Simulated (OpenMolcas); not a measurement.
# Ni²⁺ among point charges: CASSCF and CASPT2 levels and susceptibility

How does a field of 6 point charges split the states of Ni²⁺, and what χT follows?

Method: state-averaged CASSCF and CASPT2, spin-orbit coupling by RASSI with atomic mean-field integrals. Code: OpenMolcas 26.06.

## (1) The atom as given

```
Species                           : Ni²⁺ (nickel, Z = 28, 26 electrons)
Basis                             : ANO-RCC-VDZP [5s4p2d1f], 34 functions
Scalar Hamiltonian                : DKH2, point nucleus
Inactive shells                   : 1s 2s 2p 3s 3p
Active space                      : 8 electrons in 5 orbitals (3d)
Some configurations of this space : 3d8
Orbitals                          : optimised for each spin and parity, averaged over all roots
```

Outer shells as boxes (Hund's rule):

3d8
```
3d [↑↓][↑↓][↑↓][↑ ][↑ ]
```

The ion sits among 6 point charges of -1 e arranged as a trigonal antiprism (D3d), 1.78 Å from the ion, with a polar angle of 63.5° against the regular 54.74°.

The work runs as a chain of OpenMolcas steps in one folder; each step below is one input file. Labels, J, g values, rates, χT and fits are worked out afterwards by a script from the matrices that RASSI stores. The input lists half of the charges; inversion (Group=XYZ) makes the rest.

## (2) Basis and integrals

a.inp

```
&GATEWAY
Coord
1

Ni 0.0 0.0 0.0
Basis=ANO-RCC-VDZP
Group=XYZ
NoMove
AngMom=0.0 0.0 0.0
AMFI
XField
3 Angstrom 0
0.000000 1.592890 0.794418 -1.000000
1.379484 -0.796445 0.794418 -1.000000
1.379484 0.796445 -0.794418 -1.000000
&SEWARD
```

Standard output:

```text
Basis set label: NI.ANO-RCC...5S4P2D1F.

      Electronic valence basis set:
      ------------------
      Associated Effective Charge  28.000000 au
      Associated Actual Charge     28.000000 au
      Nuclear Model: Point charge

      Shell  nPrim  nBasis  Cartesian Spherical Contaminant
         s      21       5        X
         p      15       4        X
         d      10       2                 X
         f       6       1                 X
                  Relativistic Douglas-Kroll-Hess integrals:
                    - DKH order of Hamiltonian: 2
                    - DKH order of Properties : 0
                  Atomic mean-field integrals
```

## (3) Reference wave functions, triplets of even parity, 10 roots

a.inp

```
&RASSCF
FileOrb=start.orb
Symmetry=1
Spin=3
nActEl=8 0 0
Inactive=3 6
Ras2=5 0
CIRoot=10 10 1
SDav=10
CIMx=300
Iter=120 100
PrWF=0.3
OrbListing=Nothing
MaxOrb=0
>>> COPY $Project.JobIph JOB001
```

start.orb holds the contracted functions of the basis, ordered by shell, or the orbitals of the step before.

Standard output (excerpt; [...] marks lines left out):

```text
[...]
      Number of active orbitals                  5
[...]
      Spin quantum number                      1.0
[...]
      Active orbitals                            5   0
[...]
      Number of CSFs                            10
      Number of root(s) required                10
[...]
      Convergence after 12 iterations
[...]
      Natural orbitals and occupation numbers for root  1
      sym 1:   1.985181   1.985181   2.000000   1.014819   1.014819
      Natural orbitals and occupation numbers for root  2
      sym 1:   1.500001   1.499999   2.000000   1.500001   1.499999
      Natural orbitals and occupation numbers for root  3
      sym 1:   1.748738   2.000000   1.251262   1.748738   1.251262
::    RASSCF root number  1 Total energy:  -1521.78330603
::    RASSCF root number  2 Total energy:  -1521.77089344
::    RASSCF root number  3 Total energy:  -1521.76342839
[...]
::    RASSCF root number  7 Total energy:  -1521.75080173
::    RASSCF root number  8 Total energy:  -1521.68944527
::    RASSCF root number  9 Total energy:  -1521.66211898
::    RASSCF root number 10 Total energy:  -1521.66211898
```

## (4) CASSCF: singlets of even parity, 15 roots

a.inp

```
&RASSCF
FileOrb=start.orb
Symmetry=1
Spin=1
nActEl=8 0 0
Inactive=3 6
Ras2=5 0
CIRoot=15 15 1
SDav=15
CIMx=300
Iter=120 100
PrWF=0.3
OrbListing=Nothing
MaxOrb=0
>>> COPY $Project.JobIph JOB002
```

Standard output (excerpt; [...] marks lines left out):

```text
[...]
      Number of active orbitals                  5
[...]
      Spin quantum number                      0.0
[...]
      Active orbitals                            5   0
[...]
      Number of CSFs                            15
      Number of root(s) required                15
[...]
      Convergence after  7 iterations
[...]
      Natural orbitals and occupation numbers for root  1
      sym 1:   1.840619   1.839232   1.999997   1.160105   1.160047
      Natural orbitals and occupation numbers for root  2
      sym 1:   1.805323   1.990130   1.884315   1.161719   1.158513
      Natural orbitals and occupation numbers for root  3
      sym 1:   1.312009   1.807771   1.760435   1.807772   1.312012
::    RASSCF root number  1 Total energy:  -1521.70140337
::    RASSCF root number  2 Total energy:  -1521.70140337
::    RASSCF root number  3 Total energy:  -1521.69759455
[...]
::    RASSCF root number 12 Total energy:  -1521.62924398
::    RASSCF root number 13 Total energy:  -1521.62924396
::    RASSCF root number 14 Total energy:  -1521.62498137
::    RASSCF root number 15 Total energy:  -1521.47967336
```

## (5) State interaction with spin-orbit coupling

a.inp

```
&RASSI
NrOfJobIphs=2 10 15
1 2 3 4 5 6 7 8 9 10
1 2 3 4 5 6 7 8 9 10 11 12 13 14 15
IphNames
JOB001
JOB002
EJob
SpinOrbit
DIPRint=1.0
SOCoupling=1000.0
Subsets=2
Property=9
'ANGMOM' 1 'ANGMOM' 2 'ANGMOM' 3 'MLTPL  1' 1 'MLTPL  1' 2 'MLTPL  1' 3
'AMFI' 1 'AMFI' 2 'AMFI' 3
SOProperty=3
'ANGMOM' 1 'ANGMOM' 2 'ANGMOM' 3
```

Standard output (excerpt; [...] marks lines left out):

```text
SPIN-FREE ENERGIES:
  (Shifted by EMIN (a.u.) =      -1521.7833060306)
 SF State       Relative EMIN(au)   Rel lowest level(eV)    D:o, cm**(-1)      L_eff
     1             0.0000000000        0.0000000000              0.0000         3.0
     2             0.0124125925        0.3377638490           2724.2492         3.0
     3             0.0198776359        0.5408980275           4362.6368         3.0
     4             0.0198776513        0.5408984467           4362.6402         3.0
     5             0.0290911260        0.7916098650           6384.7641         3.0
     6             0.0290911338        0.7916100769           6384.7659         3.0
     7             0.0325043016        0.8844871067           7133.8696         3.0
    11             0.0819026571        2.2286848372          17975.5555         2.4
    12             0.0819026603        2.2286849247          17975.5562         2.4
    13             0.0857114840        2.3323282976          18811.4964         2.1
[...]
Eigenvalues of complex Hamiltonian:
   -----------------------------------
  (Shifted by EMIN (a.u.) =      -1521.7833060306)
 SO State       Relative EMIN(au)   Rel lowest level(eV)    D:o, cm**(-1)     J-value
     1            -0.0014052829        0.0000000000              0.0000         2.3
     2            -0.0014052826        0.0000000090              0.0001         2.3
     3            -0.0008431805        0.0152955851            123.3672         2.8
     4             0.0116766998        0.3559788842           2871.1633         2.2
     5             0.0122669908        0.3720415203           3000.7172         2.1
     6             0.0122669942        0.3720416140           3000.7180         2.1
     7             0.0180352076        0.5290026975           4266.6945         3.2
     8             0.0180352087        0.5290027269           4266.6947         3.2
     9             0.0194193756        0.5666678277           4570.4843         3.1
    10             0.0194193822        0.5666680070           4570.4857         3.1
    11             0.0198806219        0.5792189784           4671.7161         2.5
[...]
```

These steps took 4.5 s in all on 1 thread, shared host.

Spin-free states, with their symmetry labels:

```
state  degeneracy  E (cm-1)  free-ion L (%)
  3A2           1         0          F (98)
  3A1           1      2724         F (100)
   3E           2      4363          F (99)
   3E           2      6385          F (98)
  3A2           1      7134          F (99)
   1E           2     17976          D (86)
  1A1           1     18811          D (95)
  3A2           1     20600          P (97)
   1E           2     21998          D (96)
   1E           2     25099          G (88)
   3E           2     26597          P (97)
  1A1           1     27479          G (99)
  1A2           1     27780         G (100)
   1E           2     31175          G (97)
   1E           2     33813          G (96)
  1A1           1     34748          G (96)
  1A1           1     66640          S (99)
```

With spin-orbit coupling:

```tsv
E (cm-1)	Degeneracy	Label	2S+1	g
0.0	2	E	3	0.00 0.00 6.30
123.4	1	A1	3	
2871	1	A2	3	
3001	2	E	3	0.00 0.00 2.68
4267	2	E	3	0.00 0.00 4.98
4570	2	E	3	0.00 0.00 0.68
4672	1	A1	3	
4690	1	A2	3	
5896	1	A1	3	
6474	1	A2	3	
6606	2	E	3	0.00 0.00 1.63
7303	2	E	3	0.00 0.00 0.91
7885	2	E	3	0.00 0.00 1.87
7947	1	A1	3	
18172	2	E	1	0.00 0.00 2.17
18884	1	A1	1	
21013	2	E	3	0.00 0.00 3.53
21158	1	A1	3	
22186	2	E	1	0.00 0.00 3.02
25419	2	E	1	0.00 0.00 7.01
26777	2	E	3	0.00 0.00 5.64
26986	2	E	3	0.00 0.00 1.81
27245	1	A2	3	
27248	1	A1	3
```

Principal g values are given for doublets only; a zero marks a field direction without first-order Zeeman splitting.

Powder χT (cm³ K/mol): 1.26 at 2 K, 1.28 at 5 K, 1.33 at 10 K, 1.41 at 20 K, 1.63 at 50 K, 1.80 at 100 K, 1.87 at 150 K, 1.90 at 200 K, 1.93 at 250 K, 1.96 at 300 K.

Orbitals of the lowest block (energies include the constant potential of the surroundings):

```
shell     space  energy (hartree)  mean occupation  ⟨r²⟩ (bohr²)
   1s  inactive         -307.7254            2.000       0.00389
   2s  inactive          -37.5755            2.000        0.0700
   2p  inactive          -32.0396            6.000        0.0567
   3s  inactive           -3.9847            2.000         0.633
   3p  inactive           -2.2903            6.000         0.718
   3d      RAS2                              8.000          1.30
```

## (6) CASPT2: IPEA 0.25, imaginary shift 0.1 (closed shells correlated: 3s 3p)

a.inp

```
>>> COPY JOB001 $Project.JobIph
&CASPT2
Multistate=10 1 2 3 4 5 6 7 8 9 10
NoMult
Frozen=2 3
IPEA=0.25
Imaginary=0.1
MaxIter=60
WThr=0.0 0.3 0.05
PrWF=0.5
NoMix
>>> COPY JOB002 $Project.JobIph
&CASPT2
Multistate=15 1 2 3 4 5 6 7 8 9 10 11 12 13 14 15
NoMult
Frozen=2 3
IPEA=0.25
Imaginary=0.1
MaxIter=60
WThr=0.0 0.3 0.05
PrWF=0.5
NoMix
```

Standard output (excerpt; [...] marks lines left out):

```text
[...]
      Active orbitals                            5   0
[...]
      E2 (Variational):          -0.4692116308
      Total energy:           -1522.2525176614
[...]
::    CASPT2 Root  1     Total energy:  -1522.25251766
::    CASPT2 Root  2     Total energy:  -1522.24231090
[...]
::    CASPT2 Root 12     Total energy:  -1522.10180739
::    CASPT2 Root 13     Total energy:  -1522.10201679
::    CASPT2 Root 14     Total energy:  -1522.09763918
::    CASPT2 Root 15     Total energy:  -1521.98984026
```

This run took 1.5 s in all on 1 thread, shared host.

SS-CASPT2: lowest energy less the reference's lowest, -0.4692 hartree; reference weights 0.926 to 0.935.

Spin-free states, with their symmetry labels:

```
state  degeneracy  E (cm-1)  free-ion L (%)
  3A2           1         0          F (98)
  3A1           1      2240         F (100)
   3E           2      4293          F (99)
   3E           2      7060          F (98)
  3A2           1      8366          F (99)
   1E           2     15007          D (86)
  1A1           1     15533          D (95)
  3A2           1     17768          P (97)
   1E           2     19384          D (96)
   1E           2     23570          G (88)
   3E           2     24836          P (97)
  1A1           1     24944          G (99)
  1A2           1     25426         G (100)
   1E           2     29225          G (97)
   1E           2     33054          G (96)
  1A1           1     33992          G (96)
  1A1           1     57651          S (99)
```

With spin-orbit coupling:

| E (cm-1) | Degeneracy | Label | 2S+1 | g |
| --- | --- | --- | --- | --- |
| 0 | 2 | E | 3 | 0.00 0.00 6.65 |
| 160 | 1 | A1 | 3 |  |
| 2460 | 1 | A2 | 3 |  |
| 2640 | 2 | E | 3 | 0.00 0.00 2.10 |
| 4300 | 2 | E | 3 | 0.00 0.00 4.88 |
| 4570 | 2 | E | 3 | 0.00 0.00 0.48 |
| 4660 | 1 | A2 | 3 |  |
| 4680 | 1 | A1 | 3 |  |
| 6710 | 1 | A1 | 3 |  |
| 7140 | 1 | A2 | 3 |  |
| 7350 | 2 | E | 3 | 0.00 0.00 1.99 |
| 7960 | 2 | E | 3 | 0.00 0.00 0.99 |
| 8990 | 2 | E | 3 | 0.00 0.00 2.64 |
| 9040 | 1 | A1 | 3 |  |
| 15300 | 2 | E | 1 | 0.00 0.00 2.16 |
| 15750 | 1 | A1 | 1 |  |
| 18230 | 2 | E | 3 | 0.00 0.00 3.65 |
| 18320 | 1 | A1 | 3 |  |
| 19650 | 2 | E | 1 | 0.00 0.00 3.11 |
| 23920 | 2 | E | 1 | 0.00 0.00 6.97 |
| 25020 | 2 | E | 3 | 0.00 0.00 5.71 |
| 25260 | 2 | E | 3 | 0.00 0.00 1.90 |
| 25290 | 1 | A1 | 1 |  |
| 25520 | 1 | A2 | 3 |  |

Powder χT (cm³ K/mol): 1.40 at 2 K, 1.42 at 5 K, 1.45 at 10 K, 1.52 at 20 K, 1.70 at 50 K, 1.88 at 100 K, 1.96 at 150 K, 2.01 at 200 K, 2.04 at 250 K, 2.07 at 300 K.

## (7) The methods side by side

A. CASSCF
B. SS-CASPT2, IPEA 0.25, imaginary shift 0.1 (closed shells correlated: 3s 3p)

```
method  ground state  first state of that spin (cm-1)  first gap with spin-orbit (cm-1)  χT at 300 K
     A           3A2                         3A1 2724                             123.4         1.96
     B           3A2                         3A1 2240                             156.7         2.07
```

## (8) Results

```
                                            quantity                                                                        value
                                              method  SS-CASPT2, IPEA 0.25, imaginary shift 0.1 (closed shells correlated: 3s 3p)
                              spin-free ground state                                              3A2, 1-fold in its orbital part
first state of the same spin within the active space                                                             3A1 at 2240 cm⁻¹
                                        lowest level                                               2-fold E, g = 0.00, 0.00, 6.65
                                          next level                                                                   156.7 cm⁻¹
                                         χT at 300 K                                                               2.07 cm³ K/mol
                           effective moment at 300 K                                                                      4.06 μB
```

Cost by method:

```
                                              method  time of its own steps  time with the reference
                                           A. CASSCF                  4.5 s                    4.5 s
B. SS-CASPT2, IPEA 0.25, imaginary shift 0.1, +3s 3p                  1.5 s                      6 s
```

Times are of one thread on a shared host.

What this shows: The spin-free ground state (3A2) comes to 98 % from free-ion F terms and keeps the highest spin of the shell. χT at 300 K is 2.07, against 1.00 cm³ K/mol for the spin alone, so orbital moment adds to it. CASPT2 does not keep the components of a term degenerate, and the means are used. The field of point charges can differ much from that of real complexes. Point charges carry no covalency, so the field is a model and not that of real ligands.
